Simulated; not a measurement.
# SnO₂: a line through a two-coordinate scan

How does the energy of SnO₂ (P4_2/mnm, No. 136; 6 atoms in the cell) vary with equal normal strain along x, y and z, at amplitude of mode 4 (103 cm⁻¹) = −0.449 Å?

Program: an electronic-structure code. Level of theory: DFT LDA, scalar-relativistic, plane waves, PAW. These are calculated values, not measurements.

## 1. The starting structure

The structure is tetragonal, space group P4_2/mnm (No. 136). Conventional cell: a = 4.721 Å, b = 4.721 Å, c = 3.189 Å, α = 90.00°, β = 90.00°, γ = 90.00°. Sn (site symmetry mmm) has 6 O at 2.04 to 2.05 Å as nearest neighbours. O (site symmetry m2m) is surrounded by 3 Sn at 2.04 to 2.05 Å.

Structure file:

```
Sn O
1.0
     4.72072    0.00000    0.00000
     0.00000    4.72072    0.00000
     0.00000    0.00000    3.18876
Sn O
2 4
Direct
  0.00000 0.00000 0.00000
  0.50000 0.50000 0.50000
  0.30611 0.30611 0.00000
  0.19389 0.80611 0.50000
  0.69389 0.69389 0.00000
  0.80611 0.19389 0.50000
```

This cell was relaxed beforehand with the same method: volume 11.84 Å³/atom, gap on the mesh 1.18 eV.

## 2. The scan

The energy is mapped over a normal mode and a strain (zone-centre modes of the cell shown) (x along [1 0 0], y along [0 1 0], z along [0 0 1] of the conventional cell).

- amplitude of mode 4 (103 cm⁻¹), largest displacement in the unstrained cell: 9 values from −0.598 to 0.598 Å
- equal normal strain along x, y and z: 7 values from −2.50 to 2.50 %

Nothing else is relaxed (the pattern is fixed in fractional coordinates). Energies count from the relaxed high-symmetry cell. Points are written as (first, second).

The modes come from a phonon run on the reference cell, made beforehand.

Displacement patterns for an amplitude of 1 (Å):

| atom | x1 | y1 | z1 |
| --- | --- | --- | --- |
| Sn1 | 0.000 | 0.000 | 0.000 |
| Sn2 | 0.000 | 0.000 | 0.000 |
| O3 | 0.707 | -0.707 | 0.000 |
| O4 | -0.707 | -0.707 | 0.000 |
| O5 | -0.707 | 0.707 | 0.000 |
| O6 | 0.707 | 0.707 | 0.000 |

## 3. Grid point (−0.449 Å, −2.50 %)

The input, input.yaml:

```yaml
crystal:
  lattice:
    - [4.6026994667, 0.0, 0.0]
    - [0.0, 4.6026994667, 0.0]
    - [0.0, 0.0, 3.1090364277]
  atoms:
    - { symbol: Sn, position: [0.0, 0.0, 0.0] }
    - { symbol: Sn, position: [0.5, 0.5, 0.5] }
    - { symbol: O, position: [0.2389266351, 0.3732864641, 0.0] }
    - { symbol: O, position: [0.2610733649, 0.8732864641, 0.5] }
    - { symbol: O, position: [0.7610733649, 0.6267135359, 0.0] }
    - { symbol: O, position: [0.7389266351, 0.1267135359, 0.5] }
basis:
  ecutwfc: 520.0
kpoints:
  mp_grid: { grid: [6, 6, 8] }
hamiltonian:
  xc: lda
  pseudopotentials: { kind: paw, paw: { folder: soft_1 } }
scf:
  occupations: { method: gaussian, width: 0.05 }
output:
  forces: true
  stress: true
  eigenvalues: true
```

Command:

```bash
dft run input.yaml --threads 2 --pin off --max-ram 4096MiB --backend cpu --events-out ev --progress --plain --runs-dir out
```

Output, shortened:

```text
Warning: <dir> the record states the generating functional pbe (its physics header spells it `PBE`), which answers neither for hamiltonian.xc's functional nor for the lda family's — results may be inconsistent (PPs are generated against a specific XC)
[...]
Warning: RAYON_NUM_THREADS=2 ignored (pool sized by the plan → 2); use --threads N
[...]
Pseudopotentials: kind: paw
Pseudopotential: Sn, paw, valence charge 14, recommended cutoff 420 eV (normal), <dir>
Pseudopotential: O, paw, valence charge 6, recommended cutoff 420 eV (normal), <dir>
Functional definition: SPW92
[...]
Crystal: 6 atoms, lattice volume = 65.864 Å³
Basis set: ecut = 520 eV, 1787 PW (Γ)
Bands: 32, of which v1, the nominal top of the filled ones, is band 26 counted from 1 (25 counted from 0)
Symmetry: 8 space group operations
Space group: Pnnm (ITA 58), of the structure as read, at distance tolerance 4.0e-5 Å
k-points: 80 of 288
[...]
SCF iter   1: F=—  HF=-13980.716584 eV  |F-HF|=—  |Δ(HF+E_count)|=         —  Δρ=7.31e-2  dr2=2.63e0  ethr=3.10e-3  ⟨swp⟩=6.2  Hψ=11528  notcnv=0  defer=4
[...]
SCF iter   7: F=-13979.972273 eV  HF=-13979.972273 eV  |F-HF|=2.89e-8  |Δ(HF+E_count)|=   1.54e-7  Δρ=1.17e-5  dr2=7.67e-8  ethr=1.92e-10  ⟨swp⟩=11.3  Hψ=13192  notcnv=0
[...]
SCF converged after 7 iterations
Free energy (F): -13979.972273 eV
[...]
E sigma→0 (E₀):  -13979.972273 eV
Fermi energy:    11.385405 eV
[...]
--- Forces (eV/Å), atoms counted from 1 ---
  atom   1  Sn    -0.00000000    -0.00000000     0.00000000
  atom   2  Sn     0.00000000     0.00000000     0.00000000
  atom   3  O      0.87830515    -0.32540422     0.00000000
  atom   4  O     -0.87830515    -0.32540422     0.00000000
  atom   5  O     -0.87830515     0.32540422     0.00000000
  atom   6  O      0.87830515     0.32540422     0.00000000
[...]
--- Stress (GPa, compression-positive) ---
        7.528404       0.000000       0.000000
        0.000000       8.496938       0.000000
        0.000000       0.000000       9.198989
  P = ⅓ Tr σ = 8.4081 GPa (84.081 kbar)
--- Band table (eV; the first three rows and the last of 80) ---
[...]
```

Wall time 11 s (2 threads of Arm Neoverse N1, shared host); peak memory 0.43 GiB.

Energy on the map's scale: 0.59 eV.

## 4. Point (−0.449 Å, −1.67 %)

Changes to input.yaml since step 3:

```diff
@@ -2,5 +2,5 @@
   lattice:
-    - [4.6026994667, 0.0, 0.0]
-    - [0.0, 4.6026994667, 0.0]
-    - [0.0, 0.0, 3.1090364277]
+    - [4.6418814211, 0.0, 0.0]
+    - [0.0, 4.6418814211, 0.0]
+    - [0.0, 0.0, 3.1355030968]
   atoms:
```

Command:

```bash
dft run input.yaml --threads 2 --pin off --max-ram 4096MiB --backend cpu --events-out ev --progress --plain --runs-dir out
```

Output, shortened:

```text
[...]
SCF converged after 7 iterations
Free energy (F): -13980.028209 eV
[...]
E sigma→0 (E₀):  -13980.028209 eV
Fermi energy:    10.848578 eV
[...]
--- Forces (eV/Å), atoms counted from 1 ---
  atom   1  Sn    -0.00000000     0.00000000     0.00000000
  atom   2  Sn     0.00000000     0.00000000     0.00000000
  atom   3  O      0.96894034    -0.34306236     0.00000000
  atom   4  O     -0.96894034    -0.34306236     0.00000000
  atom   5  O     -0.96894034     0.34306236     0.00000000
  atom   6  O      0.96894034     0.34306236     0.00000000
[...]
--- Stress (GPa, compression-positive) ---
        1.543129       0.000000       0.000000
        0.000000       2.999618       0.000000
        0.000000       0.000000       2.373195
  P = ⅓ Tr σ = 2.3053 GPa (23.053 kbar)
--- Band table (eV; the first three rows and the last of 80) ---
[...]
```

Wall time 11 s (2 threads of Arm Neoverse N1, shared host); peak memory 0.43 GiB.

That is 0.53 eV from the zero.

## 5. Point (−0.449 Å, −0.83 %)

Changes to input.yaml since step 4:

```diff
@@ -2,5 +2,5 @@
   lattice:
-    - [4.6418814211, 0.0, 0.0]
-    - [0.0, 4.6418814211, 0.0]
-    - [0.0, 0.0, 3.1355030968]
+    - [4.6815354473, 0.0, 0.0]
+    - [0.0, 4.6815354473, 0.0]
+    - [0.0, 0.0, 3.1622886414]
   atoms:
```

Command:

```bash
dft run input.yaml --threads 2 --pin off --max-ram 4096MiB --backend cpu --events-out ev --progress --plain --runs-dir out
```

Output, shortened:

```text
Warning: <dir> the record states the generating functional pbe (its physics header spells it `PBE`), which answers neither for hamiltonian.xc's functional nor for the lda family's — results may be inconsistent (PPs are generated against a specific XC)
[...]
Warning: RAYON_NUM_THREADS=2 ignored (pool sized by the plan → 2); use --threads N
[...]
Pseudopotentials: kind: paw
Pseudopotential: Sn, paw, valence charge 14, recommended cutoff 420 eV (normal), <dir>
Pseudopotential: O, paw, valence charge 6, recommended cutoff 420 eV (normal), <dir>
Functional definition: SPW92
[...]
Crystal: 6 atoms, lattice volume = 69.307 Å³
Basis set: ecut = 520 eV, 1883 PW (Γ)
Bands: 32, of which v1, the nominal top of the filled ones, is band 26 counted from 1 (25 counted from 0)
Symmetry: 8 space group operations
Space group: Pnnm (ITA 58), of the structure as read, at distance tolerance 4.1e-5 Å
k-points: 80 of 288
[...]
SCF iter   1: F=—  HF=-13980.644821 eV  |F-HF|=—  |Δ(HF+E_count)|=         —  Δρ=6.70e-2  dr2=2.22e0  ethr=3.10e-3  ⟨swp⟩=6.2  Hψ=11947  notcnv=0  defer=7
[...]
SCF iter   7: F=-13980.023026 eV  HF=-13980.023027 eV  |F-HF|=2.52e-8  |Δ(HF+E_count)|=   1.35e-7  Δρ=1.14e-5  dr2=7.64e-8  ethr=1.92e-10  ⟨swp⟩=9.3  Hψ=13720  notcnv=0
[...]
SCF converged after 7 iterations
Free energy (F): -13980.023026 eV
[...]
E sigma→0 (E₀):  -13980.023026 eV
Fermi energy:    10.327091 eV
[...]
--- Forces (eV/Å), atoms counted from 1 ---
  atom   1  Sn     0.00000000     0.00000000     0.00000000
  atom   2  Sn     0.00000000     0.00000000     0.00000000
  atom   3  O      1.04924500    -0.35717608     0.00000000
  atom   4  O     -1.04924500    -0.35717608     0.00000000
  atom   5  O     -1.04924500     0.35717608     0.00000000
  atom   6  O      1.04924500     0.35717608     0.00000000
[...]
--- Stress (GPa, compression-positive) ---
       -3.774508       0.000000       0.000000
        0.000000      -1.886623       0.000000
        0.000000       0.000000      -3.696879
  P = ⅓ Tr σ = -3.1193 GPa (-31.193 kbar)
--- Band table (eV; the first three rows and the last of 80) ---
[...]
```

It took 12 s on 2 threads of Arm Neoverse N1, shared host; peak memory 0.43 GiB.

Energy on the map's scale: 0.54 eV.

## 6. Grid point (−0.449 Å, 0.00 %)

Changes to input.yaml since step 5:

```diff
@@ -2,5 +2,5 @@
   lattice:
-    - [4.6815354473, 0.0, 0.0]
-    - [0.0, 4.6815354473, 0.0]
-    - [0.0, 0.0, 3.1622886414]
+    - [4.7207174017, 0.0, 0.0]
+    - [0.0, 4.7207174017, 0.0]
+    - [0.0, 0.0, 3.1887553105]
   atoms:
```

Command:

```bash
dft run input.yaml --threads 2 --pin off --max-ram 4096MiB --backend cpu --events-out ev --progress --plain --runs-dir out
```

Output, shortened:

```text
Warning: <dir> the record states the generating functional pbe (its physics header spells it `PBE`), which answers neither for hamiltonian.xc's functional nor for the lda family's — results may be inconsistent (PPs are generated against a specific XC)
[...]
Warning: RAYON_NUM_THREADS=2 ignored (pool sized by the plan → 2); use --threads N
[...]
Pseudopotentials: kind: paw
Pseudopotential: Sn, paw, valence charge 14, recommended cutoff 420 eV (normal), <dir>
Pseudopotential: O, paw, valence charge 6, recommended cutoff 420 eV (normal), <dir>
Functional definition: SPW92
[...]
Crystal: 6 atoms, lattice volume = 71.062 Å³
Basis set: ecut = 520 eV, 1931 PW (Γ)
Bands: 32, of which v1, the nominal top of the filled ones, is band 26 counted from 1 (25 counted from 0)
Symmetry: 8 space group operations
Space group: Pnnm (ITA 58), of the structure as read, at distance tolerance 4.1e-5 Å
k-points: 80 of 288
[...]
SCF iter   1: F=—  HF=-13980.534290 eV  |F-HF|=—  |Δ(HF+E_count)|=         —  Δρ=6.46e-2  dr2=2.04e0  ethr=3.10e-3  ⟨swp⟩=6.2  Hψ=11835  notcnv=0  defer=4
[...]
SCF iter   7: F=-13979.962520 eV  HF=-13979.962520 eV  |F-HF|=1.37e-8  |Δ(HF+E_count)|=   8.48e-8  Δρ=1.04e-5  dr2=6.65e-8  ethr=1.92e-10  ⟨swp⟩=9.2  Hψ=13634  notcnv=0
[...]
SCF converged after 7 iterations
Free energy (F): -13979.962520 eV
[...]
E sigma→0 (E₀):  -13979.962520 eV
Fermi energy:    9.833321 eV
[...]
--- Forces (eV/Å), atoms counted from 1 ---
  atom   1  Sn    -0.00000000    -0.00000000     0.00000000
  atom   2  Sn     0.00000000     0.00000000    -0.00000000
  atom   3  O      1.11818451    -0.36785552     0.00000000
  atom   4  O     -1.11818451    -0.36785552    -0.00000000
  atom   5  O     -1.11818451     0.36785552    -0.00000000
  atom   6  O      1.11818451     0.36785552     0.00000000
[...]
--- Stress (GPa, compression-positive) ---
       -8.369306       0.000000       0.000000
        0.000000      -6.111692       0.000000
        0.000000       0.000000      -8.947625
  P = ⅓ Tr σ = -7.8095 GPa (-78.095 kbar)
--- Band table (eV; the first three rows and the last of 80) ---
[...]
```

Run time: 12 s. Hardware: 2 threads of Arm Neoverse N1, shared host; peak memory 0.44 GiB.

Energy on the map's scale: 0.60 eV.

## 7. Point (−0.449 Å, 0.83 %)

Changes to input.yaml since step 6:

```diff
@@ -2,5 +2,5 @@
   lattice:
-    - [4.7207174017, 0.0, 0.0]
-    - [0.0, 4.7207174017, 0.0]
-    - [0.0, 0.0, 3.1887553105]
+    - [4.7598993561, 0.0, 0.0]
+    - [0.0, 4.7598993561, 0.0]
+    - [0.0, 0.0, 3.2152219796]
   atoms:
```

Command:

```bash
dft run input.yaml --threads 2 --pin off --max-ram 4096MiB --backend cpu --events-out ev --progress --plain --runs-dir out
```

Output, shortened:

```text
[...]
SCF converged after 7 iterations
Free energy (F): -13979.852181 eV
[...]
E sigma→0 (E₀):  -13979.852181 eV
Fermi energy:    9.360992 eV
[...]
--- Forces (eV/Å), atoms counted from 1 ---
  atom   1  Sn    -0.00000000    -0.00000000     0.00000000
  atom   2  Sn     0.00000000     0.00000000     0.00000000
  atom   3  O      1.17759588    -0.37569206     0.00000000
  atom   4  O     -1.17759588    -0.37569206     0.00000000
  atom   5  O     -1.17759588     0.37569206     0.00000000
  atom   6  O      1.17759588     0.37569206     0.00000000
[...]
--- Stress (GPa, compression-positive) ---
      -12.372863       0.000000       0.000000
        0.000000      -9.796769       0.000000
        0.000000       0.000000     -13.527176
  P = ⅓ Tr σ = -11.8989 GPa (-118.989 kbar)
--- Band table (eV; the first three rows and the last of 80) ---
[...]
```

Run time: 14 s. Hardware: 2 threads of Arm Neoverse N1, shared host; peak memory 0.44 GiB.

On the map this point reads 0.71 eV.

## 8. Grid point (−0.449 Å, 1.67 %)

Changes to input.yaml since step 7:

```diff
@@ -2,5 +2,5 @@
   lattice:
-    - [4.7598993561, 0.0, 0.0]
-    - [0.0, 4.7598993561, 0.0]
-    - [0.0, 0.0, 3.2152219796]
+    - [4.7995533823, 0.0, 0.0]
+    - [0.0, 4.7995533823, 0.0]
+    - [0.0, 0.0, 3.2420075242]
   atoms:
```

Command:

```bash
dft run input.yaml --threads 2 --pin off --max-ram 4096MiB --backend cpu --events-out ev --progress --plain --runs-dir out
```

Output, shortened:

```text
[...]
SCF converged after 7 iterations
Free energy (F): -13979.694710 eV
[...]
E sigma→0 (E₀):  -13979.694710 eV
Fermi energy:    8.904721 eV
[...]
--- Forces (eV/Å), atoms counted from 1 ---
  atom   1  Sn    -0.00000000     0.00000000     0.00000000
  atom   2  Sn    -0.00000000     0.00000000    -0.00000000
  atom   3  O      1.22886479    -0.38112943     0.00000000
  atom   4  O     -1.22886479    -0.38112943    -0.00000000
  atom   5  O     -1.22886479     0.38112943    -0.00000000
  atom   6  O      1.22886479     0.38112943     0.00000000
[...]
--- Stress (GPa, compression-positive) ---
      -15.883410       0.000000       0.000000
        0.000000     -13.032574       0.000000
        0.000000       0.000000     -17.547090
  P = ⅓ Tr σ = -15.4877 GPa (-154.877 kbar)
--- Band table (eV; the first three rows and the last of 80) ---
[...]
```

Run time: 13 s. Hardware: 2 threads of Arm Neoverse N1, shared host; peak memory 0.45 GiB.

That is 0.87 eV from the zero.

## 9. Point (−0.449 Å, 2.50 %)

Changes to input.yaml since step 8:

```diff
@@ -2,5 +2,5 @@
   lattice:
-    - [4.7995533823, 0.0, 0.0]
-    - [0.0, 4.7995533823, 0.0]
-    - [0.0, 0.0, 3.2420075242]
+    - [4.8387353367, 0.0, 0.0]
+    - [0.0, 4.8387353367, 0.0]
+    - [0.0, 0.0, 3.2684741933]
   atoms:
```

Command:

```bash
dft run input.yaml --threads 2 --pin off --max-ram 4096MiB --backend cpu --events-out ev --progress --plain --runs-dir out
```

Output, shortened:

```text
Warning: <dir> the record states the generating functional pbe (its physics header spells it `PBE`), which answers neither for hamiltonian.xc's functional nor for the lda family's — results may be inconsistent (PPs are generated against a specific XC)
[...]
Warning: RAYON_NUM_THREADS=2 ignored (pool sized by the plan → 2); use --threads N
[...]
Pseudopotentials: kind: paw
Pseudopotential: Sn, paw, valence charge 14, recommended cutoff 420 eV (normal), <dir>
Pseudopotential: O, paw, valence charge 6, recommended cutoff 420 eV (normal), <dir>
Functional definition: SPW92
[...]
Crystal: 6 atoms, lattice volume = 76.526 Å³
Basis set: ecut = 520 eV, 2053 PW (Γ)
Bands: 32, of which v1, the nominal top of the filled ones, is band 26 counted from 1 (25 counted from 0)
Symmetry: 8 space group operations
Space group: Pnnm (ITA 58), of the structure as read, at distance tolerance 4.2e-5 Å
k-points: 80 of 288
[...]
SCF iter   1: F=—  HF=-13979.955706 eV  |F-HF|=—  |Δ(HF+E_count)|=         —  Δρ=5.87e-2  dr2=1.62e0  ethr=3.10e-3  ⟨swp⟩=6.1  Hψ=11812  notcnv=0  defer=5
[...]
SCF iter   7: F=-13979.498363 eV  HF=-13979.498363 eV  |F-HF|=2.42e-8  |Δ(HF+E_count)|=   7.01e-8  Δρ=1.14e-5  dr2=8.04e-8  ethr=1.92e-10  ⟨swp⟩=9.1  Hψ=13456  notcnv=0
[...]
SCF converged after 7 iterations
Free energy (F): -13979.498363 eV
[...]
E sigma→0 (E₀):  -13979.498363 eV
Fermi energy:    8.475304 eV
[...]
--- Forces (eV/Å), atoms counted from 1 ---
  atom   1  Sn    -0.00000000    -0.00000000     0.00000000
  atom   2  Sn     0.00000000     0.00000000     0.00000000
  atom   3  O      1.27155509    -0.38439375     0.00000000
  atom   4  O     -1.27155509    -0.38439375     0.00000000
  atom   5  O     -1.27155509     0.38439375     0.00000000
  atom   6  O      1.27155509     0.38439375     0.00000000
[...]
--- Stress (GPa, compression-positive) ---
      -18.872056       0.000000       0.000000
        0.000000     -15.792372       0.000000
        0.000000       0.000000     -20.972837
  P = ⅓ Tr σ = -18.5458 GPa (-185.458 kbar)
--- Band table (eV; the first three rows and the last of 80) ---
[...]
```

Wall time 14 s (2 threads of Arm Neoverse N1, shared host); peak memory 0.46 GiB.

Energy on the map's scale: 1.06 eV.

## 10. What came out

| equal normal strain along x, y and z (%) | step | energy (eV) | slope (eV per %) | pressure (GPa) | band gap on the k-mesh (eV) | largest force on an atom (eV/Å) |
| --- | --- | --- | --- | --- | --- | --- |
| −2.50 | 3 | 0.59 | −0.11 | 8.4 | 1.84 | 0.94 |
| −1.67 | 4 | 0.53 | −0.03 | 2.3 | 1.59 | 1.03 |
| −0.83 | 5 | 0.54 | 0.04 | −3.1 | 1.36 | 1.11 |
| 0.00 | 6 | 0.60 | 0.10 | −7.8 | 1.15 | 1.18 |
| 0.83 | 7 | 0.71 | 0.16 | −11.9 | 0.96 | 1.24 |
| 1.67 | 8 | 0.87 | 0.21 | −15.5 | 0.80 | 1.29 |
| 2.50 | 9 | 1.06 | 0.26 | −18.5 | 0.65 | 1.33 |

Energies count from the relaxed high-symmetry cell. Slopes come from the forces (and the stress, where the cell changes), not from differences of energies.

In words: Along the line the energy is lowest at −1.67 %, 0.53 eV from the zero. Energies and slopes round the minimum, fitted together, put the minimum at −1.327 %, with a curvature of about 0.085 eV per %². The highest point computed, at 2.50 %, lies 0.53 eV above the lowest. This is one cut through a surface in two coordinates; the map's lowest point lies off it. With the other coordinates free, the energies away from the reference would be the same or lower.

The gaps are Kohn-Sham values of a semilocal functional, not quasiparticle or optical gaps. Such gaps usually fall short of the measured ones. Spin-orbit coupling is left out, though the cell holds Sn; it can move the gap.
